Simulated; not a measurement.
**H₂Br (doublet): one geometry, many settings at distance H1–H2 along a hydrogen transfer = 0.693 Å**

Aim: run H₂Br (doublet) at one geometry under a spread of methods and options, and see what each costs and gives.

Computed with an electronic-structure code, Gaussian basis. Level: the settings change from run to run.

7 further runs of the same task are left out: 1 for a mislabelled method, 4 that didn't finish, 2 set aside as unsound or not needed.

### 1 What is computed

The geometry derives from fragments relaxed apart (PBE0/def2-TZVP) and kept rigid, so it is no stationary point. A hydrogen atom is moved between rigid fragments. No spin-orbit coupling is included. The filled d shell of Br may be among the frozen orbitals whatever the setting's name suggests; the logs give the count.

3 atoms, charge 0, spin multiplicity 2.

Atoms are counted from 1 here; the program's logs count them from 0.

Bond lengths: H1–H2 0.693 Å.

### 2 CASSCF(1,2)/6-31G*

Input file in.yaml:

```yaml
crystal:
  periodic: [false, false, false]
  atoms:
    - {symbol: H, position_ang: [0.000000, 0.000000, -1.190667]}
    - {symbol: H, position_ang: [0.000000, 0.000000, -0.497667]}
    - {symbol: Br, position_ang: [0.000000, 0.000000, 1.688333]}
basis:
  gaussian: {orbitals: "6-31G*"}
magnetization: {spin_polarized: false, initial_magnetization: 1}
correlation: {active_space: {window: {electrons: 1, orbitals: 2}, states: [{multiplicity: 2, weights: [0.5, 0.5]}], root: 1}}
scf: {lower_state_search: off}
output: {forces: true}
```

On the command line:

```console
$ dft run in.yaml --threads 1 --pin off --events-out ev --progress --plain --max-ram 2393MiB
```

Log:

```text
Functional definition: HF
  name "HF"
  cite "Fock, Z. Phys. 61, 126 (1930) doi:10.1007/BF01340294"
  parent pbe
  exchange = exact_x
  correlation = 0
these checks for a lower state are left out or cut short: stability, starts, cluster_reference, orbital_swaps, neighbouring_geometries, increment
576 factors; integrals over basis functions are off by at most 1.2e-7 eV
mean field evaluation 1: about -70019.7480 eV, gradient 6.8e0 eV
mean field evaluation 2: about -70019.7528 eV, gradient 6.8e0 eV
mean field evaluation 4: about -70020.3276 eV, gradient 8.3e-1 eV
mean field evaluation 8: about -70020.3303 eV, gradient 5.3e-2 eV
mean field -70020.33037679 eV, -2573.1996798623 hartree, gradient 7.1e-7 eV, S^2 0.750000; 0 other end points of the search recorded, 0 dependent functions left out
reference -70020.33037679 eV, -2573.1996798623 hartree; 19, 18 occupied and 20, 21 virtual orbitals, 576 factors
state -70020.12466442 eV, -2573.1921200724 hartree
state -70007.14946295 eV, -2572.7152902132 hartree
the calculation of the forces begins
Total energy: -70007.14946295 eV, -2572.7152902132 hartree
Atom 0 at     0.000000     0.000000    -1.190667 Å, force     0.000000    -0.000000    -9.522253 eV/Å
Atom 1 at     0.000000     0.000000    -0.497667 Å, force     0.000000     0.000000    10.227806 eV/Å
Atom 2 at     0.000000     0.000000     1.688333 Å, force     0.000000    -0.000000    -0.705553 eV/Å
Dipole moment:     0.000000    -0.000000     1.051811 e Å
Checks for a lower state left out: stability, starts, cluster_reference, orbital_swaps, neighbouring_geometries, increment
```

It took 0.93 s on 1 thread of Arm Neoverse V1, shared host.

From the report: 2 determinants; active occupations (of the averaged states) 0.50, 0.50.

### 3 BCCD on ROHF/aug-cc-pVDZ

Input file in.yaml:

```yaml
crystal:
  periodic: [false, false, false]
  atoms:
    - {symbol: H, position_ang: [0.000000, 0.000000, -1.190667]}
    - {symbol: H, position_ang: [0.000000, 0.000000, -0.497667]}
    - {symbol: Br, position_ang: [0.000000, 0.000000, 1.688333]}
basis:
  gaussian: {orbitals: aug-cc-pVDZ}
magnetization: {spin_polarized: false, initial_magnetization: 1}
correlation: {method: bccd, electrons: valence}
```

Launched as before.

Log (excerpt; [...] marks lines left out):

```text
Functional definition: HF
  name "HF"
  cite "Fock, Z. Phys. 61, 126 (1930) doi:10.1007/BF01340294"
  parent pbe
[...]
559 factors; integrals over basis functions are off by at most 6.3e-4 eV
[...]
mean field -70028.04962303 eV, -2573.4833569296 hartree, gradient 1.6e-6 eV, S^2 0.750000; 7 other end points of the search recorded, 0 dependent functions left out
[...]
determinant -70028.04962303 eV, -2573.4833569296 hartree, with singles and doubles -70032.72464556 eV, -2573.6551608385 hartree
determinant -70027.84041919 eV, -2573.4756688303 hartree, with singles and doubles -70032.49166171 eV, -2573.6465988402 hartree
determinant -70028.04962303 eV, -2573.4833569296 hartree, with singles and doubles -70032.70911584 eV, -2573.6545901321 hartree
determinant -70027.84041919 eV, -2573.4756688303 hartree, with singles and doubles -70032.47469128 eV, -2573.6459751882 hartree
9 core orbitals not correlated: weight in the atoms' cores, before any rotation towards them, 1.000 or more for the frozen orbitals, at most 0.000 for the correlated occupied ones
reference -70028.04962303 eV, -2573.4833569296 hartree; 10, 9 occupied and 35, 36 virtual orbitals, 559 factors
second order -4.02229577 eV of doubles, -0.07076552 eV of singles
cycle   1  -4.65934206 eV  change    1.5e-4 eV  update   1.9e-3
[...]
cycle   6  -4.65830726 eV  change   -4.4e-6 eV  update   9.6e-6
Total energy: -70032.70793030 eV, -2573.6545465640 hartree
```

Wall time 6.5 s (1 thread of Arm Neoverse V1, shared host).

From the report: correlation -4.6583 eV; largest double amplitude 0.03.

### 4 CISD/cc-pVTZ

Changes to in.yaml since step 3:

```diff
@@ -7,4 +7,5 @@
 basis:
-  gaussian: {orbitals: aug-cc-pVDZ}
+  gaussian: {orbitals: cc-pVTZ, point_charges: [{charge: 1.00, position_ang: [3.464, 0.098, -0.508]}]}
 magnetization: {spin_polarized: false, initial_magnetization: 1}
-correlation: {method: bccd, electrons: valence}
+correlation: {active_space: {ras: {orbitals: [4, 1, 52], electrons: 9, max_holes: 2, max_particles: 2}, fixed_orbitals: true}}
+output: {forces: true}
```

The command is unchanged.

Log (excerpt; [...] marks lines left out):

```text
Functional definition: HF
  name "HF"
  cite "Fock, Z. Phys. 61, 126 (1930) doi:10.1007/BF01340294"
  parent pbe
[...]
420 factors; integrals over basis functions are off by at most 2.2e-3 eV
[...]
mean field -70030.28235830 eV, -2573.5654084372 hartree, gradient 9.8e-6 eV, S^2 0.750000; 8 other end points of the search recorded, 0 dependent functions left out
reference -70030.28235830 eV, -2573.5654084372 hartree; 19, 18 occupied and 52, 53 virtual orbitals, 420 factors
state -70035.47597247 eV, -2573.7562702376 hartree
[...]
Total energy: -70035.47597247 eV, -2573.7562702376 hartree
Atom 0 at     0.000000     0.000000    -1.190667 Å, force    -0.062430    -0.001766    -2.272719 eV/Å
Atom 1 at     0.000000     0.000000    -0.497667 Å, force     0.047584     0.001346     1.674389 eV/Å
Atom 2 at     0.000000     0.000000     1.688333 Å, force     0.093904     0.002657     0.526345 eV/Å
Dipole moment:    -0.126088    -0.003567     0.024289 e Å
```

Run time: 12 s. Hardware: 1 thread of Arm Neoverse V1, shared host; peak memory 0.58 GiB.

From the report: 114,561 determinants.

### 5 CCSDT(Q)/B on UHF/def2-SVP

Input file in.yaml:

```yaml
crystal:
  periodic: [false, false, false]
  atoms:
    - {symbol: H, position_ang: [0.000000, 0.000000, -1.190667]}
    - {symbol: H, position_ang: [0.000000, 0.000000, -0.497667]}
    - {symbol: Br, position_ang: [0.000000, 0.000000, 1.688333]}
basis:
  gaussian: {orbitals: def2-SVP}
magnetization: {spin_polarized: true, initial_magnetization: 1}
correlation: {method: ccsdt_q_b, electrons: outside_noble_gas}
scf: {omitted_lower_state_checks: [cluster_reference]}
output: {forces: true}
```

Same command.

Log (excerpt; [...] marks lines left out):

```text
Functional definition: HF
  name "HF"
  cite "Fock, Z. Phys. 61, 126 (1930) doi:10.1007/BF01340294"
  parent pbe
[...]
605 factors; integrals over basis functions are off by at most 1.9e-7 eV
[...]
mean field -70020.29453266 eV, -2573.1983626151 hartree, gradient 3.4e-6 eV, S^2 0.757553; 9 other end points of the search recorded, 0 dependent functions left out
14 core orbitals not correlated: weight in the atoms' cores, before any rotation towards them, 1.000 or more for the frozen orbitals, at most 0.000 for the correlated occupied ones
reference -70020.29453266 eV, -2573.1983626151 hartree; 5, 4 occupied and 23, 24 virtual orbitals, 605 factors
second order -3.44879779 eV of doubles, -0.00000000 eV of singles
cycle   1  -3.91662583 eV  change   -4.7e-1 eV  update   4.3e-2
[...]
cycle  13  -4.10282893 eV  change    7.1e-8 eV  update   8.5e-8
perturbative correction -0.00364705 eV, -0.0001340266 hartree
[...]
Total energy: -70024.40100864 eV, -2573.3492728238 hartree
Atom 0 at     0.000000     0.000000    -1.190667 Å, force     0.000000    -0.000000    -3.128738 eV/Å
Atom 1 at     0.000000     0.000000    -0.497667 Å, force     0.000000     0.000000     2.552000 eV/Å
Atom 2 at     0.000000     0.000000     1.688333 Å, force     0.000000     0.000000     0.576738 eV/Å
Dipole moment:     0.000000     0.000000    -0.057120 e Å
Checks for a lower state left out: cluster_reference
```

It took 44 s on 1 thread of Arm Neoverse V1, shared host; peak memory 0.61 GiB.

From the report: ⟨S²⟩ of the determinant 0.758 (pure doublet: 0.75); correlation -4.1065 eV; T1 0.006; largest double amplitude 0.04.

### 6 The runs in one table

| level | correlated | functions | energy (eV) | time |
| --- | --- | --- | --- | --- |
| CASSCF(1,2)/6-31G* (excited root 1 of an average) |  | 39 | -70007.1495 | 0.93 s |
| BCCD on ROHF/aug-cc-pVDZ | valence | 54 | -70032.7079 | 6.5 s |
| CISD/cc-pVTZ (beside a point charge) | outside noble gas | 71 | -70035.4760 | 12 s |
| CCSDT(Q)/B on UHF/def2-SVP | outside noble gas | 42 | -70024.4010 | 44 s |

### 7 Summary of results

| quantity | value |
| --- | --- |
| runs | 4 |
| quickest | CASSCF(1,2)/6-31G* (excited root 1 of an average), 0.93 s |
| slowest | CCSDT(Q)/B on UHF/def2-SVP, 44 s |

**Reading.** Total energies in different bases, with other cores or another treatment of relativity can't be set against each other. CCSDT(Q)/B on UHF/def2-SVP took 47 times as long as CASSCF(1,2)/6-31G* (excited root 1 of an average); the jobs differ in more than the method.
